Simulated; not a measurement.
**TePt: stress in a strained cell**

Aim: deform TePt (zz strain of +2 %) and compute stress, forces and field gradients with LAPW, PAW and all-electron datasets made for the crystal.

Program: an electronic-structure code. Level of theory: DFT LDA, scalar-relativistic. These are calculated values, not measurements.

**1. The system as given**

It takes space group P6_3/mmc (No. 194, hexagonal). The conventional cell has a = 4.111 Å, b = 4.111 Å, c = 5.446 Å, α = 90.00°, β = 90.00°, γ = 120.00°. Te (site symmetry -6m2) has 6 Pt at 2.74 Å in its first shell of neighbours. Around Pt (site symmetry -3m) lie 2 Pt at 2.72 Å and 6 Te at 2.74 Å.

Structure file:

```cif
data_structure
_symmetry_space_group_name_H-M 'P 1'
_symmetry_Int_Tables_number 1
_cell_length_a 4.1110
_cell_length_b 4.1110
_cell_length_c 5.4460
_cell_angle_alpha 90.000
_cell_angle_beta 90.000
_cell_angle_gamma 120.000
_cell_volume 79.71
loop_
_atom_site_label
_atom_site_type_symbol
_atom_site_fract_x
_atom_site_fract_y
_atom_site_fract_z
_atom_site_occupancy
Te1 Te 0.33333 0.66667 0.25000 1
Te2 Te 0.66667 0.33333 0.75000 1
Pt1 Pt 0.00000 0.00000 0.00000 1
Pt2 Pt 0.00000 0.00000 0.50000 1
```

Atoms are numbered in the order of the input: Te1, Te2, Pt3, Pt4.

**2. The deformed structure**

Space group P6_3/mmc before, P6_3/mmc after.

**3. Full-potential LAPW**

The input, input.yaml:

```yaml
crystal:
  lattice:
    - [4.1109998117, 0.0, 0.0]
    - [-2.0554999058, 3.5602302718, 0.0]
    - [0.0, 0.0, 5.55492]
  atoms:
    - { symbol: Te, position: [0.3333333333, 0.6666666667, 0.25] }
    - { symbol: Te, position: [0.6666666667, 0.3333333333, 0.75] }
    - { symbol: Pt, position: [0.0, 0.0, 0.0] }
    - { symbol: Pt, position: [0.0, 0.0, 0.5] }
kpoints:
  mp_grid: { grid: [9, 9, 6] }
  band_path:
    path:
      - [0.0, 0.0, 0.0]
      - [0.5, 0.0, 0.0]
      - [0.3333333333, 0.3333333333, 0.0]
      - [0.0, 0.0, 0.0]
      - [0.0, 0.0, 0.5]
      - [0.5, 0.0, 0.5]
      - [0.3333333333, 0.3333333333, 0.5]
      - [0.0, 0.0, 0.5]
      - [0.5, 0.0, 0.5]
    npoints: 5
scf:
  occupations: { method: fermi_dirac, width: 0.05 }
hamiltonian:
  xc: lda
  pseudopotentials: { kind: all_electron, lapw: { basis_error: 0.001 } }
output:
  forces: true
  stress: true
  eigenvalues: true
```

Launch:

```
> dft run input.yaml --threads 1 --pin off --max-ram 4096MiB --backend cpu --events-out ev --progress --plain --runs-dir out
```

The program printed:

```text
LAPW: plane waves up to 8.405 Å⁻¹, error target 1.0e-3 eV per atom; small_component_spin mean_spin; Te in spheres of 1.361 Å, 24 of its electrons in bands, Dirac shells []; Pt in spheres of 1.389 Å, 42 of its electrons in bands, Dirac shells []
Engine: dft
Pseudopotentials: kind: all_electron
Pseudopotential: Te, LAPW, valence charge 24, Koelling and Harmon's equation, gaussian nucleus
Pseudopotential: Pt, LAPW, valence charge 42, Koelling and Harmon's equation, gaussian nucleus
Functional definition: SPW92
  exchange = slater_x
  correlation = pw_c
Crystal: 4 atoms, lattice volume = 81.302 Å³
Basis set: ecut = 269.1336841442362 eV, 831 PW (Γ), exchange–correlation at level 2
Bands: 80, of which v1, the nominal top of the filled ones, is band 66 counted from 1 (65 counted from 0)
Symmetry: 24 space group operations
Space group: P63/mmc (ITA 194), of the structure as read, at distance tolerance 4.3e-5 Å
k-points: 48 of 486
Non-local potential: Te, projectors of the file, none
Non-local potential: Pt, projectors of the file, none
Initial density: superposition of atomic densities (chi_scale 0.1, normalization cell, long waves kept (reshape's long-wave potential 0.00 eV rms))
Initial wavefunctions: plane waves of lowest kinetic energy (no species holds an atomic orbital)
Functional: x = slater, c = lda
iter 1 solved again at ethr=1.30e-4 eV; its pass at ethr=1.00e-1 eV (dr2=1.72e-1 eV) is discarded
SCF iter   1: F=—  HF=-1370823.676573 eV  |F-HF|=—  |Δ(HF+E_count)|=         —  Δρ=1.93e-2  dr2=1.73e-1  ethr=1.30e-4  ⟨swp⟩=3.0  Hψ=24957  notcnv=0
preconditioner: auto → LDOS  [metal: Δε(μ)=0.016 eV  Ē_g=12.192 eV  σ=0.050 eV  W_gap=0.08  n_scr=34 (ndim 8)  ℏωp=23.3 eV  f_vac=0.074  D(μ)=2.60/eV (n_scr^D=22)  β→1.0]
iter 2 solved again at ethr=3.48e-6 eV; its pass at ethr=1.30e-4 eV (dr2=4.59e-3 eV) is discarded
SCF iter   2: F=—  HF=-1370823.450293 eV  |F-HF|=—  |Δ(HF+E_count)|=   2.26e-1  Δρ=3.58e-3  dr2=4.59e-3  ethr=3.48e-6  ⟨swp⟩=2.0  Hψ=19884  notcnv=0
SCF iter   3: F=—  HF=-1370823.301657 eV  |F-HF|=—  |Δ(HF+E_count)|=   1.49e-1  Δρ=1.94e-3  dr2=1.60e-3  ethr=3.47e-6  ⟨swp⟩=3.0  Hψ=12430  notcnv=0
SCF iter   4: F=—  HF=-1370823.287046 eV  |F-HF|=—  |Δ(HF+E_count)|=         —  Δρ=7.61e-4  dr2=2.46e-4  ethr=1.21e-6  ⟨swp⟩=2.0  Hψ=11151  notcnv=0
the basis was enlarged: its passes take 423.5 KiB over the memory plan, 1 of 1 planned eigensolver slots
SCF iter   5: F=—  HF=-1370823.286865 eV  |F-HF|=—  |Δ(HF+E_count)|=   1.82e-4  Δρ=2.06e-4  dr2=1.96e-5  ethr=1.87e-7  ⟨swp⟩=2.0  Hψ=11150  notcnv=0
SCF iter   6: F=—  HF=-1370823.286870 eV  |F-HF|=—  |Δ(HF+E_count)|=   5.44e-6  Δρ=3.62e-5  dr2=6.82e-7  ethr=1.49e-8  ⟨swp⟩=2.0  Hψ=11150  notcnv=0
SCF iter   7: F=-1370823.286869 eV  HF=-1370823.286869 eV  |F-HF|=8.15e-9  |Δ(HF+E_count)|=   9.36e-7  Δρ=7.79e-6  dr2=3.32e-8  ethr=5.17e-10  ⟨swp⟩=2.1  Hψ=11154  notcnv=0
SCF 1 converged in 7 iterations: F = -1370823.286869 eV  dr2 = 3.32e-8
NSCF: frozen V_eff on 41 k-points
SCF converged after 7 iterations
Free energy (F): -1370823.286869 eV
Harris-Foulkes:  -1370823.286869 eV  (|F-HF|=8.15e-9)
Internal energy: -1370823.267885 eV  (E = F + TS)
E sigma→0 (E₀):  -1370823.277377 eV
Entropy (-TS):   -0.018984 eV (-4.746 meV/atom)
Fermi energy:    20.721704 eV
--- Per-component energies (eV) ---
  E_band       = -9117.305095
  E_kinetic    = 1526927.616111
  E_xc         = -28106.695138
  E_electrostatic = -2869644.188858  (all electrons and nuclei)
  E_smearing   = -0.018984  (= −TS)
  E_closure    = 0.000000  (closes the sum)
  E_atoms      = -1370799.825988  (free atoms, spherical and without spin; not in F)
  Σ components = -1370823.286869   (vs F -1370823.286869, Δ=0.00e0)
  Basis errors (estimates in eV, not in F): energy 3.4e-4 per atom: plane waves 3.0e-4 (1.6e-4 summed), levels above the bands 2.6e-103, relativity 8.9e-9, radial functions 4.2e-5, core shells 1.0e-7; eigenvalues (radial functions only) 2.2e-6; not estimated: angular momenta, meshes, grids; target (lapw.basis_error) 1.0e-3; muffin-tin radii Te 1.361 Å, Pt 1.389 Å
--- Forces (eV/Å), atoms counted from 1 ---
  atom   1  Te    -0.00000000     0.00000000     0.00000000
  atom   2  Te     0.00000000    -0.00000000     0.00000000
  atom   3  Pt    -0.00000000     0.00000000     0.00000000
  atom   4  Pt     0.00000000    -0.00000000    -0.00000000
  max |Σ_I F_I| component: 1.97e-30 eV/Å
--- Stress (GPa, compression-positive) ---
        6.146587       0.000000       0.000000
        0.000000       6.146587       0.000000
        0.000000       0.000000       2.721113
  P = ⅓ Tr σ = 5.0048 GPa (50.048 kbar)
--- Band table (eV; the first three rows and the last of 48) ---
  k-point 0: bands = ["-282.3412", "-282.3412", "-282.3412", "-282.3412", "-282.3118", "-282.3118", "-282.2952", "-282.2952", "-282.2952", "-282.2952", "-139.2130", "-139.2130", "-89.4428", "-89.4428", "-89.4428", "-89.4428", "-89.4147", "-89.4146", "-78.0130", "-78.0018", "-46.5687", "-46.5678", "-46.5477", "-46.5477", "-46.5388", "-46.5388", "-46.5382", "-46.5382", "-46.5202", "-46.5202", "-46.5196", "-46.5196", "-46.5108", "-46.5092", "-32.3478", "-32.1807", "-32.1807", "-32.1562", "-32.1562", "-32.0937", "-17.0542", "-17.0542", "-17.0509", "-17.0509", "-17.0335", "-17.0335", "-17.0180", "-17.0180", "-17.0151", "-17.0145", "6.1485", "9.0603", "12.9606", "14.2329", "14.2329", "14.9094", "16.2801", "16.2801", "17.0339", "17.0339", "18.5375", "18.5375", "19.0618", "19.0618", "20.8844", "21.1881", "22.4128", "22.7260", "23.2037", "23.2037", "25.3595", "25.3595", "28.4043", "28.4043", "28.5657", "29.4270", "29.9307", "30.7918", "31.2032", "31.2032"]
  k-point 1: bands = ["-282.3412", "-282.3412", "-282.3412", "-282.3412", "-282.3118", "-282.3118", "-282.2952", "-282.2952", "-282.2952", "-282.2952", "-139.2130", "-139.2130", "-89.4428", "-89.4428", "-89.4428", "-89.4428", "-89.4147", "-89.4146", "-78.0122", "-78.0026", "-46.5686", "-46.5679", "-46.5477", "-46.5477", "-46.5388", "-46.5388", "-46.5382", "-46.5382", "-46.5201", "-46.5201", "-46.5196", "-46.5196", "-46.5107", "-46.5093", "-32.3310", "-32.1791", "-32.1791", "-32.1578", "-32.1578", "-32.1110", "-17.0540", "-17.0540", "-17.0513", "-17.0513", "-17.0324", "-17.0324", "-17.0190", "-17.0190", "-17.0151", "-17.0145", "6.2739", "8.6956", "13.4649", "14.3497", "14.3497", "15.1059", "16.3781", "16.3781", "16.6673", "16.6673", "18.1062", "18.1062", "19.7750", "19.7750", "19.9674", "20.3147", "23.0507", "23.0507", "23.1005", "23.5313", "25.5213", "25.5213", "27.6235", "27.9991", "27.9991", "28.9708", "30.1236", "31.4123", "31.4252", "31.4252"]
  k-point 2: bands = ["-282.3412", "-282.3412", "-282.3412", "-282.3412", "-282.3118", "-282.3118", "-282.2952", "-282.2952", "-282.2952", "-282.2952", "-139.2130", "-139.2130", "-89.4428", "-89.4428", "-89.4428", "-89.4428", "-89.4147", "-89.4147", "-78.0102", "-78.0046", "-46.5685", "-46.5681", "-46.5477", "-46.5477", "-46.5386", "-46.5386", "-46.5383", "-46.5383", "-46.5200", "-46.5200", "-46.5197", "-46.5197", "-46.5104", "-46.5096", "-32.2850", "-32.1746", "-32.1746", "-32.1623", "-32.1623", "-32.1580", "-17.0536", "-17.0536", "-17.0520", "-17.0520", "-17.0294", "-17.0294", "-17.0217", "-17.0217", "-17.0149", "-17.0146", "6.6411", "7.9563", "14.5765", "14.6932", "14.6932", "15.5838", "15.9423", "15.9423", "16.6602", "16.6602", "17.5940", "17.5940", "18.6201", "18.9874", "20.8142", "20.8142", "22.5799", "22.5799", "24.1223", "24.5968", "25.9404", "25.9404", "26.6815", "27.2326", "27.2326", "27.2824", "30.9561", "32.1035", "32.1035", "33.1677"]
  k-point 47: bands = ["-282.3412", "-282.3412", "-282.3412", "-282.3412", "-282.3118", "-282.3118", "-282.2952", "-282.2952", "-282.2952", "-282.2952", "-139.2130", "-139.2130", "-89.4428", "-89.4428", "-89.4428", "-89.4428", "-89.4147", "-89.4147", "-78.0074", "-78.0074", "-46.5683", "-46.5683", "-46.5477", "-46.5477", "-46.5385", "-46.5385", "-46.5385", "-46.5385", "-46.5199", "-46.5199", "-46.5199", "-46.5199", "-46.5100", "-46.5100", "-32.2215", "-32.2215", "-32.1705", "-32.1705", "-32.1699", "-32.1699", "-17.0514", "-17.0514", "-17.0508", "-17.0508", "-17.0274", "-17.0274", "-17.0266", "-17.0266", "-17.0114", "-17.0114", "8.2683", "8.2683", "14.0875", "14.0875", "14.1412", "14.1412", "15.6029", "15.6029", "17.0865", "17.0865", "17.2836", "17.2836", "18.3005", "18.3005", "18.6570", "18.6570", "23.3223", "23.3223", "24.9845", "24.9845", "25.7909", "25.7909", "28.8722", "28.8722", "29.0255", "29.0255", "31.0388", "31.0388", "35.4077", "35.4077"]
```

Wall time 2.1 min (1 thread of Arm Neoverse V1, shared host); peak memory 0.79 GiB.

Result: pressure 5.00 GPa; no gap.

**4. PAW on the default files**

The input, input.yaml:

```yaml
crystal:
  lattice:
    - [4.1109998117, 0.0, 0.0]
    - [-2.0554999058, 3.5602302718, 0.0]
    - [0.0, 0.0, 5.55492]
  atoms:
    - { symbol: Te, position: [0.3333333333, 0.6666666667, 0.25] }
    - { symbol: Te, position: [0.6666666667, 0.3333333333, 0.75] }
    - { symbol: Pt, position: [0.0, 0.0, 0.0] }
    - { symbol: Pt, position: [0.0, 0.0, 0.5] }
kpoints:
  mp_grid: { grid: [9, 9, 6] }
scf:
  occupations: { method: fermi_dirac, width: 0.05 }
hamiltonian:
  xc: lda
  pseudopotentials: { kind: paw }
output:
  forces: true
  stress: true
  eigenvalues: true
  efg: { contact_densities: true }
```

Launch:

```
> dft run input.yaml --threads 1 --pin off --max-ram 4096MiB --backend cpu --events-out ev --progress --plain --runs-dir out
```

The program printed:

```text
Te, Pt: output.efg is read without spin–orbit coupling, which moves field gradients at and beside such atoms by some per cent and up to a factor of two; PAW files take it under magnetization.noncollinear and magnetization.spin_orbit
Engine: dft
Pseudopotentials: kind: paw
Pseudopotential: Te, paw, valence charge 16, recommended cutoff 420 eV (normal)
Pseudopotential: Pt, paw, valence charge 18, recommended cutoff 420 eV (normal)
Functional definition: SPW92
  exchange = slater_x
  correlation = pw_c
Crystal: 4 atoms, lattice volume = 81.302 Å³
Basis set: ecut = 420 eV, 1591 PW (Γ)
Bands: 41, of which v1, the nominal top of the filled ones, is band 34 counted from 1 (33 counted from 0)
Symmetry: 24 space group operations
Space group: P63/mmc (ITA 194), of the structure as read, at distance tolerance 4.3e-5 Å
k-points: 48 of 486
Non-local potential: Te, projectors of the file, l = 0: 2, l = 1: 2, l = 2: 2, l = 3: 2
Non-local potential: Pt, projectors of the file, l = 0: 3, l = 1: 2, l = 2: 2, l = 3: 1
PAW form: soft (Blöchl's): semilocal exchange-correlation on the pseudo side does not see the compensation charge
PAW frozen core: Te, regenerated for the run's functional, and the local potential with it (the file was generated under x = pbe(κ = 0.804, μ = 0.2195149727645171), c = pbe(β = 0.06672455060314922))
PAW frozen core: Pt, regenerated for the run's functional, and the local potential with it (the file was generated under x = pbe(κ = 0.804, μ = 0.2195149727645171), c = pbe(β = 0.06672455060314922))
PAW one-centre angular grid: Te, 590 points (default); XC on 64 Gauss nodes
PAW one-centre angular grid: Pt, 590 points (default); XC on 64 Gauss nodes
Initial density: superposition of atomic densities (neutral atoms: chi_scale 0, normalization atom), corrected by the library's trained network
Initial wavefunctions: pseudopotential atomic-orbital guess
Functional: x = slater, c = lda
SCF iter   1: F=—  HF=-38145.152722 eV  |F-HF|=—  |Δ(HF+E_count)|=         —  Δρ=7.78e-3  dr2=2.52e-2  ethr=1.77e-3  ⟨swp⟩=6.5  Hψ=7788  notcnv=0
preconditioner: auto → LDOS  [metal: Δε(μ)=0.052 eV  Ē_g=9.066 eV  σ=0.050 eV  W_gap=0.25  n_scr=22 (ndim 8)  ℏωp=23.3 eV  f_vac=0.016  D(μ)=2.44/eV (n_scr^D=22)  β→1.0]
SCF iter   2: F=—  HF=-38145.147167 eV  |F-HF|=—  |Δ(HF+E_count)|=   5.56e-3  Δρ=2.26e-3  dr2=3.54e-3  ethr=3.70e-5  ⟨swp⟩=2.0  Hψ=3870  notcnv=0  defer=62
SCF iter   3: F=—  HF=-38145.145100 eV  |F-HF|=—  |Δ(HF+E_count)|=   2.07e-3  Δρ=6.97e-4  dr2=3.19e-4  ethr=5.21e-6  ⟨swp⟩=2.0  Hψ=3444  notcnv=0  defer=62
SCF iter   4: F=—  HF=-38145.144983 eV  |F-HF|=—  |Δ(HF+E_count)|=   1.17e-4  Δρ=1.13e-4  dr2=7.59e-6  ethr=4.70e-7  ⟨swp⟩=2.7  Hψ=3423  notcnv=0  defer=62
SCF iter   5: F=—  HF=-38145.144990 eV  |F-HF|=—  |Δ(HF+E_count)|=   7.23e-6  Δρ=2.71e-5  dr2=7.69e-7  ethr=1.12e-8  ⟨swp⟩=2.3  Hψ=2967  notcnv=0  defer=62
SCF iter   6: F=-38145.144990 eV  HF=-38145.144990 eV  |F-HF|=3.37e-9  |Δ(HF+E_count)|=   1.83e-7  Δρ=2.47e-6  dr2=5.00e-9  ethr=1.47e-10  ⟨swp⟩=9.2  Hψ=8455  notcnv=0
SCF 1 converged in 6 iterations: F = -38145.144990 eV  dr2 = 5.00e-9
SCF converged after 6 iterations
Free energy (F): -38145.144990 eV
Harris-Foulkes:  -38145.144990 eV  (|F-HF|=3.37e-9)
Internal energy: -38145.126010 eV  (E = F + TS)
E sigma→0 (E₀):  -38145.135500 eV
Entropy (-TS):   -0.018980 eV (-4.745 meV/atom)
Fermi energy:    17.004551 eV
--- Per-component energies (eV) ---
  E_band       = -791.244919
  E_kinetic    = 1652.595856
  E_local      = -5714.027044  (includes V_loc(G=0)·N_el)
  E_nonlocal   = -193.540071
  E_hartree    = 2821.581175
  E_xc         = -773.136102
  E_vxc        = -821.300564  (∫ρ·V_xc dr)
  E_paw        = -27377.707489  (= ΣΔE_a)
  E_vpaw       = -1358.138507  (= ΣTr[D̂ρ^β])
  E_aug_tail   = -0.000056  (compensation charges beyond the density's cutoff)
  E_ewald      = -8563.177340
  E_core_change = 2.285061  (= ΣΔE_core)
  E_smearing   = -0.018980  (= −TS)
  E_closure    = 0.000000  (closes the sum)
  Σ components = -38145.144990   (vs F -38145.144990, Δ=0.00e0)
--- Forces (eV/Å), atoms counted from 1 ---
  atom   1  Te     0.00000000     0.00000000     0.00000000
  atom   2  Te     0.00000000    -0.00000000     0.00000000
  atom   3  Pt    -0.00000000    -0.00000000    -0.00000000
  atom   4  Pt     0.00000000     0.00000000     0.00000000
  max |Σ_I F_I| component: 2.02e-18 eV/Å
--- Stress (GPa, compression-positive) ---
        6.117552       0.000000       0.000000
        0.000000       6.117552       0.000000
        0.000000       0.000000       2.703595
  P = ⅓ Tr σ = 4.9796 GPa (49.796 kbar)
--- PAW observables at the nuclei: V_zz in 10²¹ V/m², potentials from the cell's mean, atoms counted from 1 ---
  atom   1  Te V_zz =    -6.766187   η = 0.0000   by run symmetry: allowed
            electrostatic potential = -8656.547363 V   contact ρ = 1462994.391214 e/Å³
  atom   2  Te V_zz =    -6.766187   η = 0.0000   by run symmetry: allowed
            electrostatic potential = -8656.547363 V   contact ρ = 1462994.391214 e/Å³
  atom   3  Pt V_zz =    -3.434009   η = 0.0000   by run symmetry: allowed
            electrostatic potential = -16121.436428 V   contact ρ = 12038542.865169 e/Å³
  atom   4  Pt V_zz =    -3.434009   η = 0.0000   by run symmetry: allowed
            electrostatic potential = -16121.436428 V   contact ρ = 12038542.865169 e/Å³
--- Band table (eV; the first three rows and the last of 48) ---
  k-point 0: bands = ["-81.7441", "-81.7329", "-36.0760", "-35.9082", "-35.9082", "-35.8837", "-35.8837", "-35.8223", "-20.7927", "-20.7927", "-20.7895", "-20.7895", "-20.7686", "-20.7686", "-20.7532", "-20.7532", "-20.7498", "-20.7491", "2.4317", "5.3427", "9.2453", "10.5166", "10.5166", "11.1938", "12.5648", "12.5648", "13.3178", "13.3178", "14.8210", "14.8210", "15.3461", "15.3461", "17.1689", "17.4703", "18.6985", "19.0091", "19.4842", "19.4842", "21.6449", "21.6449", "24.6911"]
  k-point 1: bands = ["-81.7433", "-81.7337", "-36.0592", "-35.9066", "-35.9066", "-35.8853", "-35.8853", "-35.8395", "-20.7926", "-20.7926", "-20.7898", "-20.7898", "-20.7675", "-20.7675", "-20.7542", "-20.7542", "-20.7497", "-20.7491", "2.5570", "4.9781", "9.7494", "10.6334", "10.6334", "11.3903", "12.6628", "12.6628", "12.9512", "12.9512", "14.3903", "14.3903", "16.0585", "16.0585", "16.2519", "16.5982", "19.3313", "19.3313", "19.3853", "19.8144", "21.8065", "21.8065", "23.9098"]
  k-point 2: bands = ["-81.7413", "-81.7357", "-36.0133", "-35.9021", "-35.9021", "-35.8898", "-35.8898", "-35.8864", "-20.7921", "-20.7921", "-20.7905", "-20.7905", "-20.7646", "-20.7646", "-20.7569", "-20.7569", "-20.7496", "-20.7492", "2.9242", "4.2390", "10.8609", "10.9770", "10.9770", "11.8681", "12.2262", "12.2262", "12.9449", "12.9449", "13.8785", "13.8785", "14.9048", "15.2718", "17.0970", "17.0970", "18.8612", "18.8612", "20.4068", "20.8797", "22.2252", "22.2252", "22.9671"]
  k-point 47: bands = ["-81.7385", "-81.7385", "-35.9499", "-35.9499", "-35.8980", "-35.8980", "-35.8975", "-35.8975", "-20.7900", "-20.7900", "-20.7894", "-20.7894", "-20.7625", "-20.7625", "-20.7618", "-20.7618", "-20.7461", "-20.7461", "4.5510", "4.5510", "10.3717", "10.3717", "10.4258", "10.4258", "11.8869", "11.8869", "13.3704", "13.3704", "13.5684", "13.5684", "14.5834", "14.5834", "14.9412", "14.9412", "19.6030", "19.6030", "21.2677", "21.2677", "22.0752", "22.0752", "25.1555"]
```

It took 11 s on 1 thread of Arm Neoverse V1, shared host; peak memory 0.47 GiB.

Result: pressure 4.98 GPa; no gap; Vzz Te1 -6.77 (η = 0.00), Pt3 -3.43 (η = 0.00) (10²¹ V/m²).

[end of part 1 of 2]
